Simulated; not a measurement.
Debugging a formation energy from the elements of Rb3Cd and its elements (unnamed code's Python interface).

Input file `rb3cd_rb3cd.extxyz`:
```text
4
Lattice="0.0 5.001006 5.001006 5.001006 0.0 5.001006 5.001006 5.001006 0.0" Properties=species:S:1:pos:R:3 pbc="T T T"
Rb    2.50050300    2.50050300    2.50050300
Rb    7.50150900    7.50150900    7.50150900
Rb    5.00100600    5.00100600    5.00100600
Cd    0.00000000    0.00000000    0.00000000
```

Input file `rb3cd_rb.extxyz`:
```text
1
Lattice="-2.8025 2.8025 2.8025 2.8025 -2.8025 2.8025 2.8025 2.8025 -2.8025" Properties=species:S:1:pos:R:3 pbc="T T T"
Rb    0.00000000    0.00000000    0.00000000
```

Contents of `rb3cd_cd.xyz`:
```text
2
Lattice="2.97887 0.0 0.0 -1.489435 2.57977709 0.0 0.0 0.0 5.61765" Properties=species:S:1:pos:R:3 pbc="T T T"
Cd   -0.00000000    1.71985140    1.40441250
Cd    1.48943500    0.85992570    4.21323750
```

`formation_rb3cd.py`:
```python
from collections import Counter
import warnings

import dft as az
import numpy as np


def compute(name, crystal):
    calc = (
        crystal.calculation()
        .basis(38 * az.Ry)
        .functional("lda")
        .kpoints(1, 1, 1)
        .occupations("fermi_dirac", width=0.05)
        .scf(max_iterations=50)
        .stress()
    )
    calc = calc.relax(force_tolerance=0.03, max_steps=30, cell=True)
    return calc.run(threads=1, backend="cpu")


def counts(outcome):
    return Counter(site.symbol for site in outcome.lattice.sites)

def formation_energy(outcome, mu):
    n = counts(outcome)
    return (outcome.report["energy_sigma0_ev"] - sum(k * mu[element] for element, k in n.items())) / sum(n.values())


def volume_per_atom(outcome):
    return abs(np.linalg.det(outcome.lattice.cell_ang)) / len(outcome.lattice.sites)

warnings.simplefilter("ignore", az.DeckWarning)

phases = {}
rb3cd = az.Crystal.from_extxyz("rb3cd_rb3cd.extxyz")
phases["Rb3Cd"] = rb3cd
rb = az.Crystal.from_extxyz("rb3cd_rb.extxyz")
phases["Rb"] = rb
cd = az.Crystal.from_extxyz("rb3cd_cd.xyz")
phases["Cd"] = cd

done = {}
for name, crystal in phases.items():
    done[name] = compute(name, crystal)
    print(f"{name}: {done[name].report['energy_sigma0_ev']:.4f} eV, {len(done[name].lattice.sites)} atoms")

references = {"Rb": "Rb", "Cd": "Cd"}
mu = {element: done[name].report["energy_sigma0_ev"] / len(done[name].lattice.sites) for element, name in references.items()}

target = done["Rb3Cd"]
heat = formation_energy(target, mu)
for element, value in mu.items():
    print(f"mu({element}) = {value:.4f} eV from {references[element]}, {volume_per_atom(done[references[element]]):.2f} A^3/atom")
print(f"formation energy of Rb3Cd: {heat:.4f} eV/atom = {96.4853 * heat:.1f} kJ/mol of atoms")
```

```console
$ python formation_rb3cd.py
Rb3Cd: -17628.0124 eV, 4 atoms
Rb: -3171.7925 eV, 1 atoms
Cd: -16250.4952 eV, 2 atoms
mu(Rb) = -3171.7925 eV from Rb, 82.66 A^3/atom
mu(Cd) = -8125.2476 eV from Cd, 13.63 A^3/atom
formation energy of Rb3Cd: 3.1532 eV/atom = 304.2 kJ/mol of atoms
```

No error stopped it. What is wrong with the input all the same?

The fault: a single k-point is too coarse for this small cell. Mended:

```diff
--- before
+++ after
@@ -12,5 +12,5 @@
         .functional("lda")
-        .kpoints(1, 1, 1)
+        .scf(max_iterations=50)
+        .kpoints(spacing=0.27)
         .occupations("fermi_dirac", width=0.05)
-        .scf(max_iterations=50)
         .stress()
```

The mended script runs so:

```console
$ python formation_rb3cd.py
Rb3Cd: -17629.8137 eV, 4 atoms
Rb: -3170.7378 eV, 1 atoms
Cd: -16235.7883 eV, 2 atoms
mu(Rb) = -3170.7378 eV from Rb, 78.48 A^3/atom
mu(Cd) = -8117.8941 eV from Cd, 19.97 A^3/atom
formation energy of Rb3Cd: 0.0734 eV/atom = 7.1 kJ/mol of atoms
```

What to keep in mind:
- Absolute energies stand on the zero of these potentials, so only differences at equal settings mean something.
- For the metals among these phases the mesh is modest: differences between phases can be off by up to 40 meV an atom.
- The cells come from databases of deposited and of computed structures, and not all need be stable phases.
- The compound is the structure given, not necessarily its lowest; energies are at zero temperature, with no correction for gases. A semilocal functional's error on such energies is often 0.05 to 0.1 eV an atom, and 0.1 to 0.3 eV against gases such as O2 or F2.
- Wall time of the script: 30 s on 1 thread of Arm Neoverse V2, on a shared host, peak memory 0.54 GiB.

(Lines on the test bed's own set-up are left out of the output.)
